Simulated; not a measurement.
# TiHMe3 (C3H10Ti): a spread of methods and bases

How do the results and run time of TiHMe3 (C3H10Ti) respond when the settings are drawn wide?

Computed with an electronic-structure code, Gaussian basis. Level: the settings change from run to run.

## Step 1: The geometry

An earlier PBE0-D4/def2-SVP relaxation fixed the geometry.

14 atoms, charge 0, spin multiplicity 1.

Atoms are counted from 1 here; the program's logs count them from 0.

Bond lengths: Ti1–H2 1.714 Å, Ti1–C3 2.040 Å, Ti1–C7 2.042 Å, Ti1–C11 2.040 Å, C3–H4 1.107 Å, C3–H5 1.103 Å, C3–H6 1.103 Å, C7–H8 1.106 Å, C7–H9 1.103 Å, C7–H10 1.104 Å, C11–H12 1.103 Å, C11–H13 1.107 Å, C11–H14 1.103 Å. Angles: H2–Ti1–C3 108.6°, H2–Ti1–C7 108.1°, H2–Ti1–C11 108.4°, C3–Ti1–C7 110.4°, C3–Ti1–C11 111.2°, C7–Ti1–C11 110.1°, Ti1–C3–H4 104.6°, Ti1–C3–H5 112.6°, Ti1–C3–H6 111.5°, H4–C3–H5 109.1°, H4–C3–H6 109.1°, H5–C3–H6 109.7°, Ti1–C7–H8 105.9°, Ti1–C7–H9 112.5°, Ti1–C7–H10 110.4°, H8–C7–H9 109.2°, H8–C7–H10 109.1°, H9–C7–H10 109.6° and more.

As a file:

```xyz
14
charge 0, multiplicity 1
Ti    0.01658    0.00247    0.48201
H     0.04325    0.03475    2.19512
C     1.93877    0.06806   -0.19865
H     2.54356    0.31781    0.69485
H     2.09026    0.84530   -0.96643
H     2.26297   -0.91077   -0.59111
C    -1.02533    1.63440   -0.16770
H    -1.74694    1.87277    0.63635
H    -1.57573    1.43965   -1.10354
H    -0.34664    2.49297   -0.30934
C    -0.91950   -1.70953   -0.11394
H    -1.94848   -1.49936   -0.45246
H    -0.96097   -2.33704    0.79753
H    -0.37179   -2.25144   -0.90272
```

## Step 2: LC-wPBE/def2-mTZVPP

Options: charge +1, multiplicity 2, atoms shaken by 0.08 Å, the search for lower states set to off.

The input, in.yaml:

```yaml
crystal:
  periodic: [false, false, false]
  atoms:
    - {symbol: Ti, position_ang: [-0.032068, 0.017236, 0.488897]}
    - {symbol: H, position_ang: [0.048698, -0.001042, 2.161150]}
    - {symbol: C, position_ang: [1.918187, -0.039597, -0.172156]}
    - {symbol: H, position_ang: [2.539849, 0.276627, 0.481489]}
    - {symbol: H, position_ang: [2.027408, 0.899104, -0.988428]}
    - {symbol: H, position_ang: [2.353674, -0.973889, -0.509711]}
    - {symbol: C, position_ang: [-0.875072, 1.619479, -0.252560]}
    - {symbol: H, position_ang: [-1.770412, 1.885679, 0.540470]}
    - {symbol: H, position_ang: [-1.565620, 1.426244, -1.066287]}
    - {symbol: H, position_ang: [-0.373577, 2.685985, -0.440440]}
    - {symbol: C, position_ang: [-0.919587, -1.750061, -0.107962]}
    - {symbol: H, position_ang: [-2.008684, -1.555655, -0.467428]}
    - {symbol: H, position_ang: [-1.154818, -2.296985, 0.896636]}
    - {symbol: H, position_ang: [-0.252777, -2.208631, -0.873379]}
basis:
  gaussian: {orbitals: def2-mTZVPP}
total_charge: 1
magnetization: {spin_polarized: true, initial_magnetization: 1}
hamiltonian: {xc: {name: LC-wPBE}}
scf: {lower_state_search: off}
output: {forces: true}
```

Command:

```
$ dft run in.yaml --threads 4 --pin off --events-out ev --progress --plain --max-ram 3916MiB
```

Standard output:

```text
Functional definition: LC-wPBE
  name "LC-wPBE"
  cite "Vydrov & Scuseria, J. Chem. Phys. 125, 234109 (2006) doi:10.1063/1.2409292"
  cite "Heyd & Scuseria, J. Chem. Phys. 120, 7274 (2004) doi:10.1063/1.1668634"
  cite "Ernzerhof & Perdew, J. Chem. Phys. 109, 3313 (1998) doi:10.1063/1.476928"
  cite "Perdew, Burke & Ernzerhof, Phys. Rev. Lett. 77, 3865 (1996) doi:10.1103/PhysRevLett.77.3865"
  parent pbe
  parameter omega = 0.4/bohr
  exchange = pbe_x_sr(omega) + exact_x_lr(omega)
  correlation = pbe_c
these checks for a lower state are left out or cut short: stability, starts, cluster_reference, orbital_swaps, neighbouring_geometries, increment
1474 factors; their error is unknown
460 factors; integrals over basis functions are off by at most 2.7e-5 eV
mean field evaluation 1: about -26355.8313 eV, gradient 5.5e1 eV
mean field evaluation 2: about -26330.9960 eV, gradient 1.1e2 eV
mean field evaluation 4: about -26369.8061 eV, gradient 5.3e0 eV
mean field evaluation 8: about -26370.0437 eV, gradient 9.6e-1 eV
mean field evaluation 16: about -26370.6033 eV, gradient 4.9e-3 eV
mean field -26370.60324571 eV, -969.1017946430 hartree, gradient 2.5e-6 eV, S^2 0.757481; 0 other end points of the search recorded, 0 dependent functions left out
the calculation of the forces begins
reference -26370.60324572 eV, -969.1017946433 hartree; 25, 24 occupied and 115, 116 virtual orbitals, 1474 factors
Total energy: -26370.60324572 eV, -969.1017946433 hartree
Atom 0 at    -0.032068     0.017236     0.488897 Å, force     2.505948     1.678719     0.384864 eV/Å
Atom 1 at     0.048698    -0.001042     2.161150 Å, force    -0.124734     0.093126    -0.155259 eV/Å
Atom 2 at     1.918187    -0.039597    -0.172156 Å, force    -4.382412     0.846153    -6.126673 eV/Å
Atom 3 at     2.539849     0.276627     0.481489 Å, force     4.241417     2.300379     5.484050 eV/Å
Atom 4 at     2.027408     0.899104    -0.988428 Å, force    -0.578277    -2.876385     1.667399 eV/Å
Atom 5 at     2.353674    -0.973889    -0.509711 Å, force    -0.293455    -0.232102    -0.613698 eV/Å
Atom 6 at    -0.875072     1.619479    -0.252560 Å, force    -2.152177     3.833560     1.631353 eV/Å
Atom 7 at    -1.770412     1.885679     0.540470 Å, force     2.323962    -0.683779    -1.057757 eV/Å
Atom 8 at    -1.565620     1.426244    -1.066287 Å, force     0.258984    -0.345855    -0.922454 eV/Å
Atom 9 at    -0.373577     2.685985    -0.440440 Å, force    -0.744367    -2.617196     0.386001 eV/Å
Atom 10 at    -0.919587    -1.750061    -0.107962 Å, force    -4.604893    -4.277207    -0.189879 eV/Å
Atom 11 at    -2.008684    -1.555655    -0.467428 Å, force     1.996932     0.547314     0.039546 eV/Å
Atom 12 at    -1.154818    -2.296985     0.896636 Å, force     1.475676     1.102782    -1.194646 eV/Å
Atom 13 at    -0.252777    -2.208631    -0.873379 Å, force     0.077395     0.630489     0.667152 eV/Å
Dipole moment:    -0.560949    -0.631237    -0.227717 e Å
Checks for a lower state left out: stability, starts, cluster_reference, orbital_swaps, neighbouring_geometries, increment
```

Run time: 3.7 s. Hardware: 4 threads of Arm Neoverse V1, shared host.

Largest force 7.580 eV/Å, ⟨S²⟩ 0.757.

## Step 3: BCCD(T)/STO-3G

Options: correlated electrons set to outside_noble_gas.

The input, in.yaml:

```yaml
crystal:
  periodic: [false, false, false]
  atoms:
    - {symbol: Ti, position_ang: [0.016584, 0.002472, 0.482011]}
    - {symbol: H, position_ang: [0.043246, 0.034746, 2.195121]}
    - {symbol: C, position_ang: [1.938768, 0.068057, -0.198648]}
    - {symbol: H, position_ang: [2.543558, 0.317807, 0.694848]}
    - {symbol: H, position_ang: [2.090256, 0.845295, -0.966432]}
    - {symbol: H, position_ang: [2.262975, -0.910774, -0.591112]}
    - {symbol: C, position_ang: [-1.025329, 1.634398, -0.167700]}
    - {symbol: H, position_ang: [-1.746943, 1.872773, 0.636354]}
    - {symbol: H, position_ang: [-1.575728, 1.439645, -1.103536]}
    - {symbol: H, position_ang: [-0.346643, 2.492973, -0.309335]}
    - {symbol: C, position_ang: [-0.919502, -1.709533, -0.113936]}
    - {symbol: H, position_ang: [-1.948478, -1.499362, -0.452461]}
    - {symbol: H, position_ang: [-0.960966, -2.337042, 0.797530]}
    - {symbol: H, position_ang: [-0.371789, -2.251443, -0.902724]}
basis:
  gaussian: {orbitals: STO-3G}
hamiltonian: {xc: {name: HF}}
correlation: {method: bccd_t, electrons: outside_noble_gas}
```

Same command.

Standard output:

```text
Functional definition: HF
  name "HF"
  cite "Fock, Z. Phys. 61, 126 (1930) doi:10.1007/BF01340294"
  parent pbe
  exchange = exact_x
  correlation = 0
592 factors; integrals over basis functions are off by at most 2.5e-4 eV
mean field evaluation 1: about -26062.1173 eV, gradient 2.4e1 eV
mean field evaluation 2: about -26062.2206 eV, gradient 2.4e1 eV
mean field evaluation 4: about -26064.2667 eV, gradient 1.6e0 eV
mean field evaluation 8: about -26064.2759 eV, gradient 2.3e-5 eV
mean field evaluation 16: about -26064.1842 eV, gradient 3.8e-2 eV
mean field -26064.27586269 eV, -957.8444709532 hartree, gradient 1.0e-6 eV, S^2 0.000000; 0 other end points of the search recorded, 0 dependent functions left out
12 core orbitals not correlated: weight in the atoms' cores, before any rotation towards them, 0.999 or more for the frozen orbitals, at most 0.000 for the correlated occupied ones
reference -26064.27586269 eV, -957.8444709532 hartree; 13, 13 occupied and 18, 18 virtual orbitals, 592 factors
second order -5.69421048 eV of doubles, -0.00000000 eV of singles
cycle   1  -6.88711006 eV  change    -1.2e0 eV  update   8.7e-2
cycle   2  -7.40330857 eV  change   -5.2e-1 eV  update   3.0e-2
cycle   3  -7.48476812 eV  change   -8.1e-2 eV  update   8.9e-3
cycle   4  -7.49093021 eV  change   -6.2e-3 eV  update   2.7e-3
cycle   5  -7.49018467 eV  change    7.5e-4 eV  update   6.9e-4
cycle   6  -7.48983948 eV  change    3.5e-4 eV  update   2.1e-4
cycle   7  -7.48966085 eV  change    1.8e-4 eV  update   8.1e-5
cycle   8  -7.48967199 eV  change   -1.1e-5 eV  update   2.1e-5
perturbative correction -0.09020676 eV, -0.0033150371 hartree
Total energy: -26071.85574144 eV, -958.1230263593 hartree
```

Run time: 0.4 s. Hardware: 4 threads of Arm Neoverse V1, shared host.

## Step 4: r2SCANh/def2-mTZVPP

Options: D4 dispersion, the search for lower states set to off.

Edit in.yaml of step 3 so:

```diff
@@ -18,4 +18,5 @@
 basis:
-  gaussian: {orbitals: STO-3G}
-hamiltonian: {xc: {name: HF}}
-correlation: {method: bccd_t, electrons: outside_noble_gas}
+  gaussian: {orbitals: def2-mTZVPP}
+hamiltonian: {xc: {name: r2SCANh}, dispersion: d4}
+scf: {lower_state_search: off}
+output: {forces: true}
```

The command is unchanged.

Standard output:

```text
Functional definition: r2SCANh
  name "r2SCANh"
  cite "Bursch, Neugebauer, Ehlert & Grimme, J. Chem. Phys. 156, 134105 (2022) doi:10.1063/5.0086040"
  cite "Furness, Kaplan, Ning, Perdew & Sun, J. Phys. Chem. Lett. 11, 8208 (2020) doi:10.1021/acs.jpclett.0c02405"
  cite "Furness, Kaplan, Ning, Perdew & Sun, J. Phys. Chem. Lett. 11, 9248 (2020) doi:10.1021/acs.jpclett.0c03077"
  parent r2scan
  parameter a = 0.1
  parameter k0 = 0.174
  parameter k1 = 0.065
  parameter a1 = 4.9479
  exchange = (1 - a)*r2scan_x(k0 = k0, k1 = k1, a1 = a1) + a*exact_x
  correlation = r2scan_c
these checks for a lower state are left out or cut short: stability, starts, cluster_reference, orbital_swaps, neighbouring_geometries, increment
1352 factors; integrals over basis functions are off by at most 1.1e-3 eV
mean field evaluation 1: about -26369.2130 eV, gradient 8.6e1 eV
mean field evaluation 2: about -26267.7725 eV, gradient 2.6e2 eV
mean field evaluation 4: about -26382.1455 eV, gradient 4.2e1 eV
mean field evaluation 8: about -26385.6638 eV, gradient 1.5e-1 eV
mean field evaluation 16: about -26385.7370 eV, gradient 5.1e-5 eV
mean field -26385.73699710 eV, -969.6579497486 hartree, gradient 2.0e-6 eV, S^2 0.000000; 0 other end points of the search recorded, 0 dependent functions left out
the calculation of the forces begins
reference -26385.73701704 eV, -969.6579504813 hartree; 25, 25 occupied and 115, 115 virtual orbitals, 1352 factors
Total energy: -26385.80983098 eV, -969.6606263441 hartree
Atom 0 at     0.016584     0.002472     0.482011 Å, force     0.001624     0.003734     0.155986 eV/Å
Atom 1 at     0.043246     0.034746     2.195121 Å, force     0.002094    -0.000811     0.054174 eV/Å
Atom 2 at     1.938768     0.068057    -0.198648 Å, force     0.363417     0.009247    -0.127054 eV/Å
Atom 3 at     2.543558     0.317807     0.694848 Å, force    -0.115404    -0.064848    -0.252363 eV/Å
Atom 4 at     2.090256     0.845295    -0.966432 Å, force     0.005291    -0.226238     0.208252 eV/Å
Atom 5 at     2.262975    -0.910774    -0.591112 Å, force    -0.043373     0.288461     0.097639 eV/Å
Atom 6 at    -1.025329     1.634398    -0.167700 Å, force    -0.191388     0.304700    -0.119322 eV/Å
Atom 7 at    -1.746943     1.872773     0.636354 Å, force     0.169583    -0.023458    -0.230621 eV/Å
Atom 8 at    -1.575728     1.439645    -1.103536 Å, force     0.131773     0.099222     0.255933 eV/Å
Atom 9 at    -0.346643     2.492973    -0.309335 Å, force    -0.221834    -0.202105     0.022945 eV/Å
Atom 10 at    -0.919502    -1.709533    -0.113936 Å, force    -0.175201    -0.322286    -0.110870 eV/Å
Atom 11 at    -1.948478    -1.499362    -0.452461 Å, force     0.271466    -0.104938     0.081830 eV/Å
Atom 12 at    -0.960966    -2.337042     0.797530 Å, force    -0.012000     0.125636    -0.253274 eV/Å
Atom 13 at    -0.371789    -2.251443    -0.902724 Å, force    -0.186048     0.113683     0.216745 eV/Å
Dipole moment:    -0.000340    -0.009483    -0.203297 e Å
Checks for a lower state left out: stability, starts, cluster_reference, orbital_swaps, neighbouring_geometries, increment
```

Wall time 3 s (4 threads of Arm Neoverse V1, shared host).

Largest force 0.385 eV/Å, dipole 0.98 D.

## Step 5: SVWN5/def2-SVP

This run has the search for lower states set to full.

Edit in.yaml of step 4 so:

```diff
@@ -18,5 +18,4 @@
 basis:
-  gaussian: {orbitals: def2-mTZVPP}
-hamiltonian: {xc: {name: r2SCANh}, dispersion: d4}
-scf: {lower_state_search: off}
-output: {forces: true}
+  gaussian: {orbitals: def2-SVP}
+hamiltonian: {xc: {name: SVWN5}}
+scf: {lower_state_search: full}
```

The command is unchanged.

Standard output:

```text
Functional definition: SVWN5
  name "SVWN5"
  cite "Dirac, Proc. Camb. Phil. Soc. 26, 376 (1930) doi:10.1017/S0305004100016108"
  cite "Slater, Phys. Rev. 81, 385 (1951) doi:10.1103/PhysRev.81.385"
  cite "Vosko, Wilk & Nusair, Can. J. Phys. 58, 1200 (1980) doi:10.1139/p80-159"
  exchange = slater_x
  correlation = vwn5_c
1434 factors; their error is unknown
mean field evaluation 1: about -26271.8157 eV, gradient 9.9e1 eV
mean field evaluation 2: about -26008.3446 eV, gradient 3.5e2 eV
mean field evaluation 4: about -26262.8397 eV, gradient 1.3e2 eV
mean field evaluation 8: about -26295.7194 eV, gradient 2.5e-1 eV
mean field evaluation 16: about -26244.5293 eV, gradient 9.9e1 eV
mean field evaluation 32: about -26237.9500 eV, gradient 1.0e2 eV
mean field evaluation 64: about -26295.6768 eV, gradient 2.1e-2 eV
mean field evaluation 96: about -26295.6768 eV, gradient 3.1e-4 eV
mean field -26295.67675408 eV, -966.3482968624 hartree, gradient 1.1e-5 eV, S^2 0.000000; 5 other end points of the search recorded, 0 dependent functions left out
reference -26295.67681854 eV, -966.3482992314 hartree; 25, 25 occupied and 98, 98 virtual orbitals, 1434 factors
Total energy: -26295.67681854 eV, -966.3482992314 hartree
```

It took 2.2 s on 4 threads of Arm Neoverse V1, shared host.

## Step 6: All runs side by side

| level | charge | multiplicity | geometry | functions | energy (eV) | time |
| --- | --- | --- | --- | --- | --- | --- |
| LC-wPBE/def2-mTZVPP | 1 | 2 | shaken | 140 | -26370.603 | 3.7 s |
| BCCD(T)/STO-3G | 0 | 1 | relaxed | 43 | -26071.856 | 0.4 s |
| r2SCANh/def2-mTZVPP | 0 | 1 | relaxed | 140 | -26385.810 | 3 s |
| SVWN5/def2-SVP | 0 | 1 | relaxed | 123 | -26295.677 | 2.2 s |

## Step 7: Summary of results

```
                                         quantity                       value
                                             runs                           4
                                         quickest       BCCD(T)/STO-3G, 0.4 s
                                          slowest  LC-wPBE/def2-mTZVPP, 3.7 s
spread of total energies, same state and geometry                    314.0 eV
```

**Reading.** Run time spans a factor of 9, from BCCD(T)/STO-3G to LC-wPBE/def2-mTZVPP. The jobs differ in tasks and options as well as level. The totals spread over 314 eV; they can't be compared across methods or bases. At the PBE0-D4/def2-SVP geometry and in the same state, runs without warnings or point charges leave forces up to 0.39 eV/Å (r2SCANh/def2-mTZVPP).
